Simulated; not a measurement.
# C2H5BSe: a spread of methods and bases

Aim: run C2H5BSe under a spread of inputs, and see what each costs and gives.

Program: an electronic-structure code, Gaussian basis. Level of theory: the settings change from run to run. These are calculated values, not measurements.

## Step 1: The molecule

The geometry comes from an earlier relaxation with PBE0-D4 in a triple-zeta def2 set; it is a stationary point, not always the lowest conformer.

SMILES `CBC=[Se]`, 9 atoms, charge 0, spin multiplicity 1.

Atoms are counted from 1 here; the program's logs count them from 0.

Bond lengths: C1–B2 1.566 Å, C1–H5 1.099 Å, C1–H6 1.093 Å, C1–H7 1.091 Å, B2–C3 1.528 Å, B2–H8 1.201 Å, C3–Se4 1.765 Å, C3–H9 1.087 Å. Angles: B2–C1–H5 107.0°, B2–C1–H6 111.7°, B2–C1–H7 114.5°, H5–C1–H6 105.9°, H5–C1–H7 107.9°, H6–C1–H7 109.3°, C1–B2–C3 123.3°, C1–B2–H8 120.1°, C3–B2–H8 116.6°, B2–C3–Se4 101.2°, B2–C3–H9 135.8°, Se4–C3–H9 123.0°.

Coordinates:

```
C    -0.11335    0.29639   -1.18761
B     0.54000    0.07473    0.21802
C    -0.12790   -0.72271    1.33772
Se   -0.97824    0.55521    2.20842
H     0.43505   -0.33497   -1.90111
H     0.01631    1.32362   -1.53651
H    -1.16876    0.02636   -1.24329
H     1.64051    0.50025    0.44417
H    -0.15513   -1.76518    1.64310
```

## Step 2: wB97M-V/6-31G

Set apart from the defaults: unrestricted orbitals, atoms shaken by 0.15 Å, finite nuclei.

File in.yaml:

```yaml
crystal:
  periodic: [false, false, false]
  atoms:
    - {symbol: C, position_ang: [-0.143206, 0.342905, -1.069716]}
    - {symbol: B, position_ang: [0.463929, 0.020256, 0.114302]}
    - {symbol: C, position_ang: [-0.262825, -0.473905, 1.589247]}
    - {symbol: Se, position_ang: [-0.883744, 0.704562, 2.327128]}
    - {symbol: H, position_ang: [0.333993, -0.283940, -2.236259]}
    - {symbol: H, position_ang: [-0.210726, 1.296275, -1.592345]}
    - {symbol: H, position_ang: [-1.213613, 0.135292, -0.970957]}
    - {symbol: H, position_ang: [1.477377, 0.703751, 0.356568]}
    - {symbol: H, position_ang: [-0.173247, -1.832432, 1.590352]}
basis:
  gaussian: {orbitals: 6-31G, nuclear_model: gaussian}
magnetization: {spin_polarized: true, initial_magnetization: 0}
hamiltonian: {xc: {name: wB97M-V}}
output: {forces: true}
```

The run is started by

```console
$ dft run in.yaml --threads 2 --pin off --events-out ev --progress --plain --max-ram 4352MiB
```

What it wrote (excerpt; [...] marks lines left out):

```text
Functional definition: wB97M-V
  name "wB97M-V"
  cite "Mardirossian & Head-Gordon, J. Chem. Phys. 144, 214110 (2016) doi:10.1063/1.4952647"
  cite "Becke, J. Chem. Phys. 107, 8554 (1997) doi:10.1063/1.475007"
  cite "Vydrov & Van Voorhis, J. Chem. Phys. 133, 244103 (2010) doi:10.1063/1.3521275"
  # Of w^i u^j: cxij and so on, Table III.
[...]
  gx(w, u) = 1 - cx + cx01*u + cx10*w
  gss(w, u) = css00 + css04*u^4 + css10*w + css20*w^2 + css43*w^4*u^3
  gos(w, u) = cos00 + cos10*w + (cos20 + cos21*u)*w^2 + (cos60 + cos61*u)*w^6
[...]
      + integral(e_c_pw_mod_opposite_spin*gos(b97_w_opposite, b97_u_opposite)) + vv10(b, c)
790 factors; integrals over basis functions are off by at most 2.4e-4 eV
237 factors; integrals over basis functions are off by at most 6.7e-6 eV
[...]
mean field -68159.09375304 eV, -2504.8004955311 hartree, gradient 4.7e-5 eV, S^2 0.000000; 1 other end points of the search recorded, 0 dependent functions left out
[...]
reference -68159.09378761 eV, -2504.8004968015 hartree; 28, 28 occupied and 38, 38 virtual orbitals, 790 factors
Total energy: -68159.09378761 eV, -2504.8004968015 hartree
Atom 0 at    -0.143206     0.342905    -1.069716 Å, force    -4.178878    -0.858967   -10.266743 eV/Å
Atom 1 at     0.463929     0.020256     0.114302 Å, force     4.430083     0.708602     8.500442 eV/Å
Atom 2 at    -0.262825    -0.473905     1.589247 Å, force     7.700106   -14.831647   -11.443242 eV/Å
Atom 3 at    -0.883744     0.704562     2.327128 Å, force    -6.293421    10.762659     8.019055 eV/Å
Atom 4 at     0.333993    -0.283940    -2.236259 Å, force    -1.430910     1.248495     3.902227 eV/Å
Atom 5 at    -0.210726     1.296275    -1.592345 Å, force     1.042329     0.772964     0.728830 eV/Å
Atom 6 at    -1.213613     0.135292    -0.970957 Å, force    -0.408633    -0.771522    -0.707078 eV/Å
Atom 7 at     1.477377     0.703751     0.356568 Å, force    -0.088144    -1.142090     0.074014 eV/Å
Atom 8 at    -0.173247    -1.832432     1.590352 Å, force    -0.772532     4.111506     1.192494 eV/Å
Dipole moment:    -0.004923    -0.181139    -0.460971 e Å
```

Wall time 13 s (2 threads of Arm Neoverse V1, shared host).

Largest force 20.254 eV/Å, dipole 2.38 D, ⟨S²⟩ 0.000.

## Step 3: B97/def2-TZVP

Set apart from the defaults: atoms shaken by 0.15 Å, the search for lower states set to light.

File in.yaml:

```yaml
crystal:
  periodic: [false, false, false]
  atoms:
    - {symbol: C, position_ang: [-0.132423, 0.335140, -1.364024]}
    - {symbol: B, position_ang: [0.444883, 0.084684, 0.413533]}
    - {symbol: C, position_ang: [0.039029, -0.974542, 1.399434]}
    - {symbol: Se, position_ang: [-0.970520, 0.457992, 1.997947]}
    - {symbol: H, position_ang: [0.334469, -0.410260, -1.599437]}
    - {symbol: H, position_ang: [0.013499, 1.069741, -1.721094]}
    - {symbol: H, position_ang: [-1.222508, -0.264769, -1.173467]}
    - {symbol: H, position_ang: [1.779351, 0.610611, 0.211180]}
    - {symbol: H, position_ang: [-0.233054, -1.586522, 1.551528]}
basis:
  gaussian: {orbitals: def2-TZVP}
hamiltonian: {xc: {name: B97}}
scf: {lower_state_search: light}
output: {forces: true}
```

Launched as before.

What it wrote (excerpt; [...] marks lines left out):

```text
Functional definition: B97
  name "B97"
  cite "Becke, J. Chem. Phys. 107, 8554 (1997) doi:10.1063/1.475007"
[...]
      + integral(e_c_pw_opposite_spin*poly(b97_u_opposite, cos0, cos1, cos2))
1158 factors; their error is unknown
[...]
mean field -68165.47906469 eV, -2505.0351514062 hartree, gradient 2.6e-5 eV, S^2 0.000000; 0 other end points of the search recorded, 0 dependent functions left out
[...]
reference -68165.47908954 eV, -2505.0351523196 hartree; 28, 28 occupied and 143, 143 virtual orbitals, 1158 factors
Total energy: -68165.47908954 eV, -2505.0351523196 hartree
Atom 0 at    -0.132423     0.335140    -1.364024 Å, force   -10.467765   -13.686722    15.256280 eV/Å
Atom 1 at     0.444883     0.084684     0.413533 Å, force     3.030351     1.572222    -3.118607 eV/Å
Atom 2 at     0.039029    -0.974542     1.399434 Å, force    17.777525    47.674913   -12.650717 eV/Å
Atom 3 at    -0.970520     0.457992     1.997947 Å, force     0.545857    -0.414244     0.531586 eV/Å
Atom 4 at     0.334469    -0.410260    -1.599437 Å, force     5.775905    -7.883870    -3.807145 eV/Å
Atom 5 at     0.013499     1.069741    -1.721094 Å, force     2.750367    17.383326    -8.135020 eV/Å
Atom 6 at    -1.222508    -0.264769    -1.173467 Å, force     2.132709     2.707442    -1.170186 eV/Å
Atom 7 at     1.779351     0.610611     0.211180 Å, force    -2.561549    -0.925988     1.219098 eV/Å
Atom 8 at    -0.233054    -1.586522     1.551528 Å, force   -18.983401   -46.427080    11.874712 eV/Å
Dipole moment:    -0.157219    -0.236781     0.160758 e Å
```

Wall time 8.5 s (2 threads of Arm Neoverse V1, shared host).

Largest force 52.431 eV/Å, dipole 1.57 D.

## Step 4: r2SCAN/aug-cc-pVDZ

Options: charge -1, multiplicity 2.

File in.yaml:

```yaml
crystal:
  periodic: [false, false, false]
  atoms:
    - {symbol: C, position_ang: [-0.113346, 0.296387, -1.187614]}
    - {symbol: B, position_ang: [0.540002, 0.074732, 0.218018]}
    - {symbol: C, position_ang: [-0.127905, -0.722711, 1.337721]}
    - {symbol: Se, position_ang: [-0.978240, 0.555212, 2.208423]}
    - {symbol: H, position_ang: [0.435052, -0.334969, -1.901109]}
    - {symbol: H, position_ang: [0.016312, 1.323616, -1.536511]}
    - {symbol: H, position_ang: [-1.168756, 0.026357, -1.243291]}
    - {symbol: H, position_ang: [1.640515, 0.500251, 0.444166]}
    - {symbol: H, position_ang: [-0.155135, -1.765176, 1.643097]}
basis:
  gaussian: {orbitals: aug-cc-pVDZ}
total_charge: -1
magnetization: {spin_polarized: true, initial_magnetization: 1}
hamiltonian: {xc: {name: r2SCAN}}
output: {forces: true}
```

Same command.

What it wrote (excerpt; [...] marks lines left out):

```text
Functional definition: r2SCAN
  name "r2SCAN"
  cite "Furness, Kaplan, Ning, Perdew & Sun, J. Phys. Chem. Lett. 11, 8208 (2020) doi:10.1021/acs.jpclett.0c02405"
  cite "Furness, Kaplan, Ning, Perdew & Sun, J. Phys. Chem. Lett. 11, 9248 (2020) doi:10.1021/acs.jpclett.0c03077"
  parent r2scan
[...]
1422 factors; their error is unknown
[...]
mean field -68178.78086470 eV, -2505.5239835403 hartree, gradient 3.1e-5 eV, S^2 0.759106; 4 other end points of the search recorded, 0 dependent functions left out
[...]
reference -68178.78092135 eV, -2505.5239856221 hartree; 29, 28 occupied and 121, 122 virtual orbitals, 1422 factors
Total energy: -68178.78092135 eV, -2505.5239856221 hartree
Atom 0 at    -0.113346     0.296387    -1.187614 Å, force     0.122369     0.189859    -0.192029 eV/Å
Atom 1 at     0.540002     0.074732     0.218018 Å, force    -0.545390    -0.310865     0.897679 eV/Å
Atom 2 at    -0.127905    -0.722711     1.337721 Å, force     1.341215    -2.526018    -1.507902 eV/Å
Atom 3 at    -0.978240     0.555212     2.208423 Å, force    -1.358377     2.474668     1.339975 eV/Å
Atom 4 at     0.435052    -0.334969    -1.901109 Å, force     0.141994    -0.179551    -0.256985 eV/Å
Atom 5 at     0.016312     1.323616    -1.536511 Å, force    -0.004963     0.341719    -0.249763 eV/Å
Atom 6 at    -1.168756     0.026357    -1.243291 Å, force    -0.276415    -0.077923     0.061732 eV/Å
Atom 7 at     1.640515     0.500251     0.444166 Å, force     0.538845     0.384551    -0.165545 eV/Å
Atom 8 at    -0.155135    -1.765176     1.643097 Å, force     0.040723    -0.296439     0.072837 eV/Å
Dipole moment:    -0.102224    -0.157127    -0.188172 e Å
```

Wall time 20 s (2 threads of Arm Neoverse V1, shared host).

Largest force 3.233 eV/Å, ⟨S²⟩ 0.759.

## Step 5: CCSD/def2-mTZVP

Set apart from the defaults: charge +1, multiplicity 2, restricted open-shell orbitals, the search for lower states set to off.

Edit in.yaml of step 4 so:

```diff
@@ -13,6 +13,7 @@
 basis:
-  gaussian: {orbitals: aug-cc-pVDZ}
-total_charge: -1
-magnetization: {spin_polarized: true, initial_magnetization: 1}
-hamiltonian: {xc: {name: r2SCAN}}
-output: {forces: true}
+  gaussian: {orbitals: def2-mTZVP}
+total_charge: 1
+magnetization: {spin_polarized: false, initial_magnetization: 1}
+hamiltonian: {xc: {name: HF}}
+correlation: {method: ccsd}
+scf: {lower_state_search: off}
```

The command is unchanged.

What it wrote (excerpt; [...] marks lines left out):

```text
Functional definition: HF
  name "HF"
  cite "Fock, Z. Phys. 61, 126 (1930) doi:10.1007/BF01340294"
  parent pbe
[...]
1035 factors; integrals over basis functions are off by at most 1.1e-3 eV
[...]
mean field -68106.44237649 eV, -2502.8655931314 hartree, gradient 2.3e-6 eV, S^2 0.750000; 0 other end points of the search recorded, 0 dependent functions left out
12 core orbitals not correlated: weight in the atoms' cores, before any rotation towards them, 1.000 or more for the frozen orbitals, at most 0.000 for the correlated occupied ones
reference -68106.44237649 eV, -2502.8655931314 hartree; 16, 15 occupied and 80, 81 virtual orbitals, 1035 factors
second order -14.55719284 eV of doubles, -0.07665079 eV of singles
cycle   1  -15.06301802 eV  change   -4.3e-1 eV  update   1.2e-1
[...]
cycle  12  -15.75862442 eV  change   -5.7e-6 eV  update   3.7e-5
Total energy: -68122.20100091 eV, -2503.4447118971 hartree
Checks for a lower state left out: stability, starts, cluster_reference, orbital_swaps, neighbouring_geometries, increment
```

Wall time 22 s (2 threads of Arm Neoverse V1, shared host); peak memory 1.1 GiB.

T1 0.026.

## Step 6: revPBE/cc-pVTZ

Options: multiplicity 3, atoms shaken by 0.08 Å, D3(BJ) dispersion, the search for lower states set to full.

File in.yaml:

```yaml
crystal:
  periodic: [false, false, false]
  atoms:
    - {symbol: C, position_ang: [-0.159968, 0.308915, -1.455567]}
    - {symbol: B, position_ang: [0.518772, 0.049653, 0.398180]}
    - {symbol: C, position_ang: [-0.226405, -0.846073, 1.273386]}
    - {symbol: Se, position_ang: [-0.958408, 0.560265, 2.189413]}
    - {symbol: H, position_ang: [0.435554, -0.483995, -1.859757]}
    - {symbol: H, position_ang: [-0.052369, 1.181044, -1.544620]}
    - {symbol: H, position_ang: [-1.202826, 0.060922, -1.276288]}
    - {symbol: H, position_ang: [1.793223, 0.568373, 0.386357]}
    - {symbol: H, position_ang: [-0.124264, -1.988677, 1.648591]}
basis:
  gaussian: {orbitals: cc-pVTZ}
magnetization: {spin_polarized: true, initial_magnetization: 2}
hamiltonian: {xc: {name: revPBE}, dispersion: d3bj}
scf: {lower_state_search: full}
output: {forces: true}
```

The command is unchanged.

What it wrote (excerpt; [...] marks lines left out):

```text
Functional definition: revPBE
  name "revPBE"
  cite "Zhang & Yang, Phys. Rev. Lett. 80, 890 (1998) doi:10.1103/PhysRevLett.80.890"
  cite "Perdew, Burke & Ernzerhof, Phys. Rev. Lett. 77, 3865 (1996) doi:10.1103/PhysRevLett.77.3865"
[...]
1220 factors; their error is unknown
[...]
mean field -68172.08640664 eV, -2505.2779667441 hartree, gradient 5.8e-6 eV, S^2 2.009060; 9 other end points of the search recorded, 0 dependent functions left out
[...]
reference -68172.08645452 eV, -2505.2779685039 hartree; 29, 27 occupied and 174, 176 virtual orbitals, 1220 factors
Total energy: -68172.54577433 eV, -2505.2948481953 hartree
Atom 0 at    -0.159968     0.308915    -1.455567 Å, force    -2.122094   -12.364756     4.068131 eV/Å
Atom 1 at     0.518772     0.049653     0.398180 Å, force     1.437897     1.309693    -0.790125 eV/Å
Atom 2 at    -0.226405    -0.846073     1.273386 Å, force     0.998052    -4.991449     0.076505 eV/Å
Atom 3 at    -0.958408     0.560265     2.189413 Å, force    -0.233390     1.689575     0.359474 eV/Å
Atom 4 at     0.435554    -0.483995    -1.859757 Å, force     0.417570    -0.088027    -0.695657 eV/Å
Atom 5 at    -0.052369     1.181044    -1.544620 Å, force     2.320835    12.721349    -1.967809 eV/Å
Atom 6 at    -1.202826     0.060922    -1.276288 Å, force    -0.174495    -0.360227    -0.217473 eV/Å
Atom 7 at     1.793223     0.568373     0.386357 Å, force    -2.213998    -0.558823    -0.013000 eV/Å
Atom 8 at    -0.124264    -1.988677     1.648591 Å, force    -0.430378     2.642664    -0.820046 eV/Å
Dipole moment:     0.018353    -0.078829    -0.270104 e Å
```

It took 36 s on 2 threads of Arm Neoverse V1, shared host; peak memory 0.6 GiB.

Largest force 13.189 eV/Å, dipole 1.35 D, ⟨S²⟩ 2.009.

(Part 1 of 2 ends here.)
